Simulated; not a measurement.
# C₄H₇Al: a spread of methods and bases

Aim: run C₄H₇Al under a spread of inputs, and see what each costs and gives.

The runs use an electronic-structure code, Gaussian basis; the settings change from run to run.

## Step 1: The molecule

The geometry comes from an earlier relaxation with PBE0-D4 in a triple-zeta def2 set; it is a stationary point, not always the lowest conformer.

SMILES `C#[C][Al]([CH3])[CH3]`, 12 atoms, charge 0, spin multiplicity 1.

Atoms are counted from 1 here; the program's logs count them from 0.

Bond lengths: C1–C2 1.211 Å, C1–H6 1.067 Å, C2–Al3 1.919 Å, Al3–C4 1.947 Å, Al3–C5 1.947 Å, C4–H7 1.095 Å, C4–H8 1.096 Å, C4–H9 1.092 Å, C5–H10 1.095 Å, C5–H11 1.095 Å, C5–H12 1.093 Å. Angles: C2–C1–H6 180.0°, C1–C2–Al3 179.8°, C2–Al3–C4 118.9°, C2–Al3–C5 117.4°, C4–Al3–C5 123.7°, Al3–C4–H7 110.9°, Al3–C4–H8 110.8°, Al3–C4–H9 112.8°, H7–C4–H8 106.2°, H7–C4–H9 108.0°, H8–C4–H9 107.9°, Al3–C5–H10 110.6°, Al3–C5–H11 110.8°, Al3–C5–H12 113.2°, H10–C5–H11 106.1°, H10–C5–H12 107.8°, H11–C5–H12 108.0°.

Geometry (Å):

```mol
C4H7Al
  3D, bonds by distance, orders not assigned

 12 11  0  0  0  0  0  0  0  0999 V2000
   -0.5113    2.9732    0.5170 C   0  0
   -0.3080    1.7960    0.3156 C   0  0
    0.0090   -0.0701    0.0012 Al  0  0
   -0.8148   -1.3762    1.1876 C   0  0
    1.1514   -0.5443   -1.5024 C   0  0
   -0.6903    4.0097    0.6939 H   0  0
   -0.0555   -2.0095    1.6590 H   0  0
   -1.4705   -2.0518    0.6274 H   0  0
   -1.4071   -0.9138    1.9799 H   0  0
    2.1558   -0.1282   -1.3689 H   0  0
    0.7660   -0.1167   -2.4338 H   0  0
    1.2523   -1.6232   -1.6425 H   0  0
  1  2  8  0
  2  3  8  0
  3  4  8  0
  3  5  8  0
  1  6  8  0
  4  7  8  0
  4  8  8  0
  4  9  8  0
  5 10  8  0
  5 11  8  0
  5 12  8  0
M  END
```

## Step 2: r2SCANh/def2-mTZVP

This run has atoms shaken by 0.03 Å, density fitting with def2-universal-jkfit, D3(BJ) dispersion.

The input, in.yaml:

```yaml
crystal:
  periodic: [false, false, false]
  atoms:
    - {symbol: C, position_ang: [-0.537567, 2.957060, 0.493245]}
    - {symbol: C, position_ang: [-0.290537, 1.836881, 0.279819]}
    - {symbol: Al, position_ang: [0.053185, -0.080299, 0.008317]}
    - {symbol: C, position_ang: [-0.775405, -1.401640, 1.163344]}
    - {symbol: C, position_ang: [1.140216, -0.513393, -1.499337]}
    - {symbol: H, position_ang: [-0.742115, 4.004146, 0.699944]}
    - {symbol: H, position_ang: [-0.095313, -2.014532, 1.634657]}
    - {symbol: H, position_ang: [-1.490939, -2.005190, 0.608751]}
    - {symbol: H, position_ang: [-1.458688, -0.919661, 1.950846]}
    - {symbol: H, position_ang: [2.174239, -0.171343, -1.383679]}
    - {symbol: H, position_ang: [0.772723, -0.143323, -2.433515]}
    - {symbol: H, position_ang: [1.264999, -1.624541, -1.645281]}
basis:
  gaussian: {orbitals: def2-mTZVP, fitting: {mean_field: def2-universal-jkfit}}
hamiltonian: {xc: {name: r2SCANh}, dispersion: d3bj}
```

The run is started by

```console
$ dft run in.yaml --threads 4 --pin off --events-out ev --progress --plain --max-ram 10444MiB
```

The program printed:

```text
Warning: the engine holds no damping parameters fitted to this dispersion correction and functional, so the run takes those fitted to r2scanh beside the three-body term, which d3bj leaves out (hamiltonian.dispersion, under Limitations)
Functional definition: r2SCANh
  name "r2SCANh"
  cite "Bursch, Neugebauer, Ehlert & Grimme, J. Chem. Phys. 156, 134105 (2022) doi:10.1063/5.0086040"
  cite "Furness, Kaplan, Ning, Perdew & Sun, J. Phys. Chem. Lett. 11, 8208 (2020) doi:10.1021/acs.jpclett.0c02405"
  cite "Furness, Kaplan, Ning, Perdew & Sun, J. Phys. Chem. Lett. 11, 9248 (2020) doi:10.1021/acs.jpclett.0c03077"
  parent r2scan
  parameter a = 0.1
  parameter k0 = 0.174
  parameter k1 = 0.065
  parameter a1 = 4.9479
  exchange = (1 - a)*r2scan_x(k0 = k0, k1 = k1, a1 = a1) + a*exact_x
  correlation = r2scan_c
554 factors; integrals over basis functions are off by at most 4.3e-1 eV
mean field evaluation 1: about -10837.5413 eV, gradient 8.8e1 eV
mean field evaluation 2: about -10831.6188 eV, gradient 9.3e1 eV
mean field evaluation 4: about -10855.1023 eV, gradient 2.3e0 eV
mean field evaluation 8: about -10855.1267 eV, gradient 1.4e-1 eV
mean field -10855.12674616 eV, -398.9185500521 hartree, gradient 3.9e-5 eV, S^2 0.000000; 0 other end points of the search recorded, 0 dependent functions left out
reference -10855.12675897 eV, -398.9185505230 hartree; 22, 22 occupied and 97, 97 virtual orbitals, 554 factors
Total energy: -10855.19503583 eV, -398.9210596513 hartree
```

Wall time 2.1 s (4 threads of Arm Neoverse V1, shared host); peak memory 0.46 GiB.

## Step 3: RPA/ANO-RCC-VTZP

This run has coordinates scaled by 1.25, finite nuclei.

The input, in.yaml:

```yaml
crystal:
  periodic: [false, false, false]
  atoms:
    - {symbol: C, position_ang: [-0.639162, 3.716476, 0.646229]}
    - {symbol: C, position_ang: [-0.384977, 2.244962, 0.394501]}
    - {symbol: Al, position_ang: [0.011189, -0.087649, 0.001553]}
    - {symbol: C, position_ang: [-1.018550, -1.720221, 1.484447]}
    - {symbol: C, position_ang: [1.439237, -0.680432, -1.877980]}
    - {symbol: H, position_ang: [-0.862872, 5.012181, 0.867427]}
    - {symbol: H, position_ang: [-0.069377, -2.511865, 2.073709]}
    - {symbol: H, position_ang: [-1.838124, -2.564793, 0.784279]}
    - {symbol: H, position_ang: [-1.758837, -1.142251, 2.474850]}
    - {symbol: H, position_ang: [2.694755, -0.160309, -1.711150]}
    - {symbol: H, position_ang: [0.957557, -0.145866, -3.042250]}
    - {symbol: H, position_ang: [1.565411, -2.028985, -2.053116]}
basis:
  gaussian: {orbitals: ANO-RCC-VTZP, nuclear_model: gaussian}
hamiltonian: {xc: {name: HF}}
correlation: {method: rpa}
```

Launched as before.

The program printed:

```text
Functional definition: HF
  name "HF"
  cite "Fock, Z. Phys. 61, 126 (1930) doi:10.1007/BF01340294"
  parent pbe
  exchange = exact_x
  correlation = 0
1512 factors; integrals over basis functions are off by at most 1.2e-3 eV
mean field evaluation 1: about -10813.8367 eV, gradient 2.6e1 eV
mean field evaluation 2: about -10813.8930 eV, gradient 2.6e1 eV
mean field evaluation 4: about -10816.9381 eV, gradient 4.7e0 eV
mean field evaluation 8: about -10817.0571 eV, gradient 5.5e-1 eV
mean field evaluation 16: about -10817.0600 eV, gradient 2.4e-6 eV
mean field -10817.05998723 eV, -397.5196224640 hartree, gradient 2.4e-6 eV, S^2 0.000000; 1 other end points of the search recorded, 0 dependent functions left out; unrestricted orbitals would lower it
9 core orbitals not correlated: weight in the atoms' cores, before any rotation towards them, 1.000 or more for the frozen orbitals, at most 0.000 for the correlated occupied ones
reference -10817.05998723 eV, -397.5196224640 hartree; 13, 13 occupied and 230, 230 virtual orbitals, 1512 factors
Total energy: -10842.34278151 eV, -398.4487480167 hartree
Relativity: scalar
```

Wall time 11 s (4 threads of Arm Neoverse V1, shared host); peak memory 0.77 GiB.

## Step 4: RPA/def2-TZVP

Options: multiplicity 3, atoms shaken by 0.08 Å, finite nuclei, correlated electrons set to outside_noble_gas.

The input, in.yaml:

```yaml
crystal:
  periodic: [false, false, false]
  atoms:
    - {symbol: C, position_ang: [-0.627988, 2.901548, 0.620067]}
    - {symbol: C, position_ang: [-0.276547, 1.650141, 0.256788]}
    - {symbol: Al, position_ang: [0.051090, -0.070868, 0.109244]}
    - {symbol: C, position_ang: [-0.910479, -1.411389, 1.185321]}
    - {symbol: C, position_ang: [1.114945, -0.591031, -1.551385]}
    - {symbol: H, position_ang: [-0.636336, 3.951412, 0.688643]}
    - {symbol: H, position_ang: [-0.037873, -2.044491, 1.649646]}
    - {symbol: H, position_ang: [-1.436015, -2.122473, 0.724527]}
    - {symbol: H, position_ang: [-1.354089, -0.958150, 1.913721]}
    - {symbol: H, position_ang: [2.196211, -0.147160, -1.271858]}
    - {symbol: H, position_ang: [0.718346, -0.148950, -2.498960]}
    - {symbol: H, position_ang: [1.262073, -1.542844, -1.667230]}
basis:
  gaussian: {orbitals: def2-TZVP, nuclear_model: gaussian}
magnetization: {spin_polarized: true, initial_magnetization: 2}
hamiltonian: {xc: {name: HF}}
correlation: {method: rpa, electrons: outside_noble_gas}
```

The command is unchanged.

The program printed, cut to the lines that bear on the results:

```text
Functional definition: HF
  name "HF"
  cite "Fock, Z. Phys. 61, 126 (1930) doi:10.1007/BF01340294"
  parent pbe
[...]
1364 factors; integrals over basis functions are off by at most 9.9e-4 eV
[...]
mean field -10811.38925880 eV, -397.3112270382 hartree, gradient 4.0e-6 eV, S^2 2.231991; 8 other end points of the search recorded, 0 dependent functions left out
9 core orbitals not correlated: weight in the atoms' cores, before any rotation towards them, 1.000 or more for the frozen orbitals, at most 0.000 for the correlated occupied ones
reference -10811.38925880 eV, -397.3112270382 hartree; 14, 12 occupied and 180, 182 virtual orbitals, 1364 factors
Total energy: -10833.60581251 eV, -398.1276703279 hartree
```

Run time: 20 s. Hardware: 4 threads of Arm Neoverse V1, shared host; peak memory 0.54 GiB.

⟨S²⟩ 2.232. The spin excess of 0.23 shows a contaminated determinant.

## Step 5: PBEsol/6-31G

Set apart from the defaults: D4 dispersion, high accuracy.

The input, in.yaml:

```yaml
crystal:
  periodic: [false, false, false]
  atoms:
    - {symbol: C, position_ang: [-0.511330, 2.973181, 0.516983]}
    - {symbol: C, position_ang: [-0.307982, 1.795970, 0.315601]}
    - {symbol: Al, position_ang: [0.008952, -0.070119, 0.001243]}
    - {symbol: C, position_ang: [-0.814840, -1.376176, 1.187557]}
    - {symbol: C, position_ang: [1.151390, -0.544346, -1.502384]}
    - {symbol: H, position_ang: [-0.690297, 4.009745, 0.693942]}
    - {symbol: H, position_ang: [-0.055502, -2.009492, 1.658967]}
    - {symbol: H, position_ang: [-1.470499, -2.051834, 0.627423]}
    - {symbol: H, position_ang: [-1.407070, -0.913801, 1.979880]}
    - {symbol: H, position_ang: [2.155804, -0.128248, -1.368920]}
    - {symbol: H, position_ang: [0.766045, -0.116693, -2.433800]}
    - {symbol: H, position_ang: [1.252329, -1.623188, -1.642493]}
basis:
  gaussian: {orbitals: 6-31G}
hamiltonian: {xc: {name: PBEsol}, dispersion: d4}
accuracy: high
output: {forces: true}
```

Launched as before.

The program printed, cut to the lines that bear on the results:

```text
Functional definition: PBEsol
  name "PBEsol"
  cite "Perdew et al., Phys. Rev. Lett. 100, 136406 (2008) doi:10.1103/PhysRevLett.100.136406"
  cite "Perdew, Burke & Ernzerhof, Phys. Rev. Lett. 77, 3865 (1996) doi:10.1103/PhysRevLett.77.3865"
  parent pbesol
[...]
1643 factors; integrals over basis functions are off by at most 4.4e-9 eV
[...]
mean field -10814.23357235 eV, -397.4157536332 hartree, gradient 4.7e-8 eV, S^2 0.000000; 0 other end points of the search recorded, 0 dependent functions left out
[...]
reference -10814.23357676 eV, -397.4157537950 hartree; 22, 22 occupied and 41, 41 virtual orbitals, 1643 factors
Total energy: -10814.30836895 eV, -397.4185023573 hartree
Atom 0 at    -0.511330     2.973181     0.516983 Å, force    -0.358559     2.068879     0.354723 eV/Å
Atom 1 at    -0.307982     1.795970     0.315601 Å, force     0.376892    -2.154850    -0.374271 eV/Å
Atom 2 at     0.008952    -0.070119     0.001243 Å, force    -0.012589    -0.014404     0.014011 eV/Å
Atom 3 at    -0.814840    -1.376176     1.187557 Å, force     0.017347     0.026280    -0.025947 eV/Å
Atom 4 at     1.151390    -0.544346    -1.502384 Å, force    -0.025599     0.011981     0.035751 eV/Å
Atom 5 at    -0.690297     4.009745     0.693942 Å, force    -0.070053     0.411707     0.069767 eV/Å
Atom 6 at    -0.055502    -2.009492     1.658967 Å, force     0.336271    -0.243676     0.191208 eV/Å
Atom 7 at    -1.470499    -2.051834     0.627423 Å, force    -0.275564    -0.262785    -0.253796 eV/Å
Atom 8 at    -1.407070    -0.913801     1.979880 Å, force    -0.226236     0.230344     0.301163 eV/Å
Atom 9 at     2.155804    -0.128248    -1.368920 Å, force     0.414139     0.181395     0.079162 eV/Å
Atom 10 at     0.766045    -0.116693    -2.433800 Å, force    -0.184785     0.185032    -0.375279 eV/Å
Atom 11 at     1.252329    -1.623188    -1.642493 Å, force     0.008735    -0.439901    -0.016492 eV/Å
Dipole moment:     0.014696    -0.057803    -0.015288 e Å
```

Wall time 2.4 s (4 threads of Arm Neoverse V1, shared host); peak memory 0.46 GiB.

Largest force 2.219 eV/Å, dipole 0.30 D.

## Step 6: SVWN5/def2-TZVPD

in.yaml, as its differences from that of step 5:

```diff
@@ -16,5 +16,4 @@
 basis:
-  gaussian: {orbitals: 6-31G}
-hamiltonian: {xc: {name: PBEsol}, dispersion: d4}
-accuracy: high
+  gaussian: {orbitals: def2-TZVPD}
+hamiltonian: {xc: {name: SVWN5}}
 output: {forces: true}
```

The command is unchanged.

The program printed, cut to the lines that bear on the results:

```text
Functional definition: SVWN5
  name "SVWN5"
  cite "Dirac, Proc. Camb. Phil. Soc. 26, 376 (1930) doi:10.1017/S0305004100016108"
  cite "Slater, Phys. Rev. 81, 385 (1951) doi:10.1103/PhysRev.81.385"
  cite "Vosko, Wilk & Nusair, Can. J. Phys. 58, 1200 (1980) doi:10.1139/p80-159"
[...]
1317 factors; their error is unknown
[...]
mean field -10790.77660559 eV, -396.5537260043 hartree, gradient 3.0e-5 eV, S^2 0.000000; 0 other end points of the search recorded, 0 dependent functions left out
[...]
reference -10790.77666156 eV, -396.5537280612 hartree; 22, 22 occupied and 232, 232 virtual orbitals, 1317 factors
Total energy: -10790.77666156 eV, -396.5537280612 hartree
Atom 0 at    -0.511330     2.973181     0.516983 Å, force    -0.020479     0.121512     0.019801 eV/Å
Atom 1 at    -0.307982     1.795970     0.315601 Å, force     0.116432    -0.688552    -0.115097 eV/Å
Atom 2 at     0.008952    -0.070119     0.001243 Å, force     0.006842    -0.018823    -0.007111 eV/Å
Atom 3 at    -0.814840    -1.376176     1.187557 Å, force     0.183249     0.310781    -0.264926 eV/Å
Atom 4 at     1.151390    -0.544346    -1.502384 Å, force    -0.265582     0.091631     0.348879 eV/Å
Atom 5 at    -0.690297     4.009745     0.693942 Å, force    -0.065899     0.383856     0.065599 eV/Å
Atom 6 at    -0.055502    -2.009492     1.658967 Å, force     0.199828    -0.149444     0.101216 eV/Å
Atom 7 at    -1.470499    -2.051834     0.627423 Å, force    -0.151664    -0.159593    -0.154269 eV/Å
Atom 8 at    -1.407070    -0.913801     1.979880 Å, force    -0.146180     0.143017     0.194093 eV/Å
Atom 9 at     2.155804    -0.128248    -1.368920 Å, force     0.239912     0.118330     0.046645 eV/Å
Atom 10 at     0.766045    -0.116693    -2.433800 Å, force    -0.107322     0.122172    -0.219581 eV/Å
Atom 11 at     1.252329    -1.623188    -1.642493 Å, force     0.010864    -0.274889    -0.015249 eV/Å
Dipole moment:     0.011631    -0.069114    -0.011553 e Å
```

Run time: 2.1 s. Hardware: 4 threads of Arm Neoverse V1, shared host; peak memory 0.46 GiB.

Largest force 0.708 eV/Å, dipole 0.34 D.

(Continued in part 2 of 2.)
